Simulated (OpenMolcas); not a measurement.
# Au⁵⁺ among point charges: CASSCF and CASPT2 levels and susceptibility

Aim: the splitting of the states of Au⁵⁺ in the field of 4 point charges, its lowest levels with spin-orbit coupling and its magnetic susceptibility.

Program: OpenMolcas 26.06. Level of theory: state-averaged CASSCF and CASPT2, spin-orbit coupling by RASSI with atomic mean-field integrals. These are calculated values, not measurements, unless marked.

### 1 What is computed

| Quantity | Value |
| --- | --- |
| Species | Au⁵⁺ (gold, Z = 79, 74 electrons) |
| Basis | ANO-RCC-VDZP [7s6p4d2f], 59 functions |
| Scalar Hamiltonian | DKH2, point nucleus |
| Inactive shells | 1s 2s 2p 3s 3p 3d 4s 4p 4d 4f 5s 5p |
| Active space | 6 electrons in 5 orbitals (5d) |
| Some configurations of this space | 5d6 |
| Orbitals | optimised for each spin and parity, averaged over all roots |

Outer shells as boxes (Hund's rule):

5d6
```
5d [↑↓][↑ ][↑ ][↑ ][↑ ]
```

The ion sits among 4 point charges of -1 e arranged as a tetrahedron (Td), 1.87 Å from the ion.

Each step is its own input file, run in one work folder so that later steps find the files of earlier ones. Labels, J, g values, rates, χT and fits are worked out afterwards by a script from the matrices that RASSI stores.

### 2 GATEWAY and SEWARD: basis and integrals

a.inp

```
&GATEWAY
Coord
1

Au 0.0 0.0 0.0
Basis=ANO-RCC-VDZP
Group=NoSym
NoMove
AngMom=0.0 0.0 0.0
AMFI
XField
4 Angstrom 0
1.079645 1.079645 1.079645 -1.000000
1.079645 -1.079645 -1.079645 -1.000000
-1.079645 1.079645 -1.079645 -1.000000
-1.079645 -1.079645 1.079645 -1.000000
&SEWARD
```

What it wrote:

```text
Basis set label: AU.ANO-RCC...7S6P4D2F.

      Electronic valence basis set:
      ------------------
      Associated Effective Charge  79.000000 au
      Associated Actual Charge     79.000000 au
      Nuclear Model: Point charge

      Shell  nPrim  nBasis  Cartesian Spherical Contaminant
         s      24       7        X
         p      21       6        X
         d      15       4                 X
         f      11       2                 X
                  Relativistic Douglas-Kroll-Hess integrals:
                    - DKH order of Hamiltonian: 2
                    - DKH order of Properties : 0
                  Atomic mean-field integrals
```

### 3 CASSCF: quintets, 5 roots

a.inp

```
&RASSCF
FileOrb=start.orb
Symmetry=1
Spin=5
nActEl=6 0 0
Inactive=34
Ras2=5
CIRoot=5 5 1
SDav=5
CIMx=300
Iter=120 100
PrWF=0.3
OrbListing=Nothing
MaxOrb=0
>>> COPY $Project.JobIph JOB001
```

start.orb holds the contracted functions of the basis, ordered by shell, or the orbitals of the step before.

What it wrote, shortened:

```text
[...]
      Number of active orbitals                  5
[...]
      Spin quantum number                      2.0
[...]
      Active orbitals                            5
[...]
      Number of CSFs                             5
      Number of root(s) required                 5
[...]
      Convergence after  7 iterations
[...]
      Natural orbitals and occupation numbers for root  1
      sym 1:   1.000000   2.000000   1.000000   1.000000   1.000000
      Natural orbitals and occupation numbers for root  2
      sym 1:   1.000000   1.000000   1.000000   1.000000   2.000000
      Natural orbitals and occupation numbers for root  3
      sym 1:   2.000000   1.000000   1.000000   1.000000   1.000000
::    RASSCF root number  1 Total energy: -18993.32759568
::    RASSCF root number  2 Total energy: -18993.32759568
::    RASSCF root number  3 Total energy: -18993.31863309
::    RASSCF root number  4 Total energy: -18993.31863309
::    RASSCF root number  5 Total energy: -18993.31863309
```

### 4 Reference wave functions, triplets, 45 roots

a.inp

```
&RASSCF
FileOrb=start.orb
Symmetry=1
Spin=3
nActEl=6 0 0
Inactive=34
Ras2=5
CIRoot=45 45 1
SDav=45
CIMx=300
Iter=120 100
PrWF=0.3
OrbListing=Nothing
MaxOrb=0
>>> COPY $Project.JobIph JOB002
```

What it wrote, shortened:

```text
[...]
      Number of active orbitals                  5
[...]
      Spin quantum number                      1.0
[...]
      Active orbitals                            5
[...]
      Number of CSFs                            45
      Number of root(s) required                45
[...]
      Convergence after  7 iterations
[...]
      Natural orbitals and occupation numbers for root  1
      sym 1:   1.660478   1.796474   1.003838   0.531288   1.007922
      Natural orbitals and occupation numbers for root  2
      sym 1:   1.766174   1.695438   0.527780   1.001064   1.009545
      Natural orbitals and occupation numbers for root  3
      sym 1:   1.768672   1.692671   1.009704   1.000989   0.527964
::    RASSCF root number  1 Total energy: -18993.23499410
::    RASSCF root number  2 Total energy: -18993.23499410
::    RASSCF root number  3 Total energy: -18993.23499410
[...]
::    RASSCF root number 27 Total energy: -18993.20510053
::    RASSCF root number 28 Total energy: -18993.19981347
::    RASSCF root number 29 Total energy: -18993.19981347
::    RASSCF root number 30 Total energy: -18993.19981347
```

### 5 CASSCF: singlets, 50 roots

a.inp

```
&RASSCF
FileOrb=start.orb
Symmetry=1
Spin=1
nActEl=6 0 0
Inactive=34
Ras2=5
CIRoot=50 50 1
SDav=50
CIMx=300
Iter=120 100
PrWF=0.3
OrbListing=Nothing
MaxOrb=0
>>> COPY $Project.JobIph JOB003
```

What it wrote, shortened:

```text
[...]
      Number of active orbitals                  5
[...]
      Spin quantum number                      0.0
[...]
      Active orbitals                            5
[...]
      Number of CSFs                            50
      Number of root(s) required                50
[...]
      Convergence after  6 iterations
[...]
      Natural orbitals and occupation numbers for root  1
      sym 1:   0.674720   1.624955   1.731038   1.116799   0.852488
      Natural orbitals and occupation numbers for root  2
      sym 1:   0.910184   1.731038   1.624955   1.087951   0.645872
      Natural orbitals and occupation numbers for root  3
      sym 1:   1.203578   1.859315   1.604489   0.541098   0.791520
::    RASSCF root number  1 Total energy: -18993.18803010
::    RASSCF root number  2 Total energy: -18993.18803010
::    RASSCF root number  3 Total energy: -18993.18752710
[...]
::    RASSCF root number 27 Total energy: -18993.13456677
::    RASSCF root number 28 Total energy: -18993.13456677
::    RASSCF root number 29 Total energy: -18993.11313217
::    RASSCF root number 30 Total energy: -18993.11313217
```

### 6 State interaction with spin-orbit coupling

a.inp

```
&RASSI
NrOfJobIphs=3 5 45 50
1 2 3 4 5
1 2 3 4 5 6 7 8 9 10 11 12 13 14 15 16 17 18 19 20 21 22 23 24 25 26 27
28 29 30 31 32 33 34 35 36 37 38 39 40 41 42 43 44 45
1 2 3 4 5 6 7 8 9 10 11 12 13 14 15 16 17 18 19 20 21 22 23 24 25 26 27
28 29 30 31 32 33 34 35 36 37 38 39 40 41 42 43 44 45 46 47 48 49 50
IphNames
JOB001
JOB002
JOB003
EJob
SpinOrbit
DIPRint=1.0
SOCoupling=1000.0
Subsets=2
Property=9
'ANGMOM' 1 'ANGMOM' 2 'ANGMOM' 3 'MLTPL  1' 1 'MLTPL  1' 2 'MLTPL  1' 3
'AMFI' 1 'AMFI' 2 'AMFI' 3
SOProperty=3
'ANGMOM' 1 'ANGMOM' 2 'ANGMOM' 3
```

What it wrote, shortened:

```text
SPIN-FREE ENERGIES:
  (Shifted by EMIN (a.u.) =     -18993.3275956776)
 SF State       Relative EMIN(au)   Rel lowest level(eV)    D:o, cm**(-1)      L_eff
     1             0.0000000000        0.0000000000              0.0000         2.0
     2             0.0000000000        0.0000000000              0.0000         2.0
     3             0.0089625909        0.2438845238           1967.0613         2.0
     4             0.0089625909        0.2438845238           1967.0613         2.0
     5             0.0089625909        0.2438845238           1967.0613         2.0
     6             0.0926015793        2.5198173421          20323.6975         4.8
     7             0.0926015793        2.5198173421          20323.6975         4.8
     8             0.0926015793        2.5198173421          20323.6975         4.8
     9             0.0959184390        2.6100736906          21051.6640         5.0
    10             0.0959184390        2.6100736906          21051.6640         5.0
[...]
Eigenvalues of complex Hamiltonian:
   -----------------------------------
  (Shifted by EMIN (a.u.) =     -18993.3275956776)
 SO State       Relative EMIN(au)   Rel lowest level(eV)    D:o, cm**(-1)     J-value
     1            -0.0577988322        0.0000000000              0.0000         3.2
     2            -0.0574071538        0.0106581123             85.9635         3.3
     3            -0.0574071538        0.0106581124             85.9635         2.4
     4            -0.0574071538        0.0106581124             85.9635         3.7
     5            -0.0573200627        0.0130279809            105.0778         3.1
     6            -0.0573200627        0.0130279809            105.0778         3.3
     7            -0.0564658128        0.0362733069            292.5640         3.0
     8            -0.0564658128        0.0362733070            292.5640         3.2
     9            -0.0564658128        0.0362733069            292.5640         3.3
    10            -0.0210719701        0.9993888316           8060.6145         1.4
    11            -0.0210719701        0.9993888316           8060.6145         1.7
[...]
```

These steps: 28 s of run time, 1 thread, shared host.

Spin-free states, with their symmetry labels:

```tsv
state	degeneracy	E (cm-1)	free-ion L (%)
5E	2	0	D (100)
5T2	3	1967	D (100)
3T1	3	20324	H (87)
3E	2	21052	H (99)
3T2	3	22080	H (90)
3T1	3	22362	H (78)
3T1	3	24010	P (45)
3A2	1	24253	F (100)
3T2	3	24994	F (85)
3A1	1	25804	G (100)
3T1	3	26437	F (64)
3E	2	26709	G (97)
3T1	3	26885	G (67)
3T2	3	28045	G (94)
1E	2	30631	I (94)
1T2	3	30741	I (87)
1A2	1	31460	I (100)
1T2	3	32330	I (57)
1A1	1	32400	I (69)
1T1	3	32504	I (75)
3E	2	33446	D (99)
1T2	3	33489	I (55)
3T2	3	34272	D (99)
1E	2	34613	G (95)
```

With spin-orbit coupling:

```json
{"E (cm-1)": "0.0", "Degeneracy": "1", "Label": "A1", "2S+1": "5"}
{"E (cm-1)": "86.0", "Degeneracy": "3", "Label": "T1", "2S+1": "5"}
{"E (cm-1)": "105.1", "Degeneracy": "2", "Label": "E", "2S+1": "5"}
{"E (cm-1)": "292.6", "Degeneracy": "3", "Label": "T2", "2S+1": "5"}
{"E (cm-1)": "8061", "Degeneracy": "2", "Label": "E", "2S+1": "5"}
{"E (cm-1)": "8352", "Degeneracy": "3", "Label": "T2", "2S+1": "5"}
{"E (cm-1)": "9341", "Degeneracy": "1", "Label": "A2", "2S+1": "5"}
{"E (cm-1)": "10455", "Degeneracy": "3", "Label": "T2", "2S+1": "5"}
{"E (cm-1)": "10909", "Degeneracy": "3", "Label": "T1", "2S+1": "5"}
{"E (cm-1)": "14703", "Degeneracy": "1", "Label": "A1", "2S+1": "5"}
{"E (cm-1)": "14756", "Degeneracy": "3", "Label": "T1", "2S+1": "5"}
{"E (cm-1)": "20159", "Degeneracy": "3", "Label": "T2", "2S+1": "3"}
{"E (cm-1)": "21187", "Degeneracy": "2", "Label": "E", "2S+1": "3"}
{"E (cm-1)": "21563", "Degeneracy": "3", "Label": "T1", "2S+1": "3"}
{"E (cm-1)": "21977", "Degeneracy": "1", "Label": "A1", "2S+1": "3"}
{"E (cm-1)": "26666", "Degeneracy": "1", "Label": "A1", "2S+1": "3"}
{"E (cm-1)": "26708", "Degeneracy": "3", "Label": "T1", "2S+1": "3"}
{"E (cm-1)": "26720", "Degeneracy": "2", "Label": "E", "2S+1": "3"}
{"E (cm-1)": "26770", "Degeneracy": "3", "Label": "T2", "2S+1": "3"}
{"E (cm-1)": "26773", "Degeneracy": "3", "Label": "T1", "2S+1": "3"}
{"E (cm-1)": "27092", "Degeneracy": "3", "Label": "T2", "2S+1": "3"}
{"E (cm-1)": "27281", "Degeneracy": "3", "Label": "T1", "2S+1": "3"}
{"E (cm-1)": "27285", "Degeneracy": "1", "Label": "A2", "2S+1": "3"}
{"E (cm-1)": "27427", "Degeneracy": "2", "Label": "E", "2S+1": "3"}
```

The table of states holds 24 of 43 computed; the rest, higher up, is left out.

Powder χT (cm³ K/mol): 0.17 at 2 K, 0.42 at 5 K, 0.84 at 10 K, 1.68 at 20 K, 3.65 at 50 K, 4.58 at 100 K, 4.83 at 150 K, 4.94 at 200 K, 5.00 at 250 K, 5.03 at 300 K.

A ligand-field fit to the states below 45000 cm-1 gives 10Dq = -1877 cm-1, B = 1002 cm-1 and C = 4171 cm-1 (C/B = 4.16), with a deviation of 22 cm-1.

Orbitals of the lowest block (energies include the constant potential of the surroundings):

```tsv
shell	space	energy (hartree)	mean occupation	⟨r²⟩ (bohr²)
1s	inactive	-2977.4013	2.000	0.000362
2s	inactive	-532.5223	2.000	0.00591
2p	inactive	-463.0361	6.000	0.00497
3s	inactive	-129.3182	2.000	0.0385
3p	inactive	-108.6884	6.000	0.0394
3d	inactive	-85.4741	10.000	0.0330
4s	inactive	-30.5408	2.000	0.187
4p	inactive	-23.6181	6.000	0.212
4d	inactive	-14.9011	10.000	0.242
4f	inactive	-5.2408	14.000	0.294
5s	inactive	-6.0684	2.000	0.979
5p	inactive	-4.0746	6.000	1.24
5d	RAS2		6.000	2.03
```

(Continued in part 2 of 2.)

Timing: of two timed runs behind this, the shorter took 21 s of wall time and the longer 28 s, on one thread (processor not recorded).
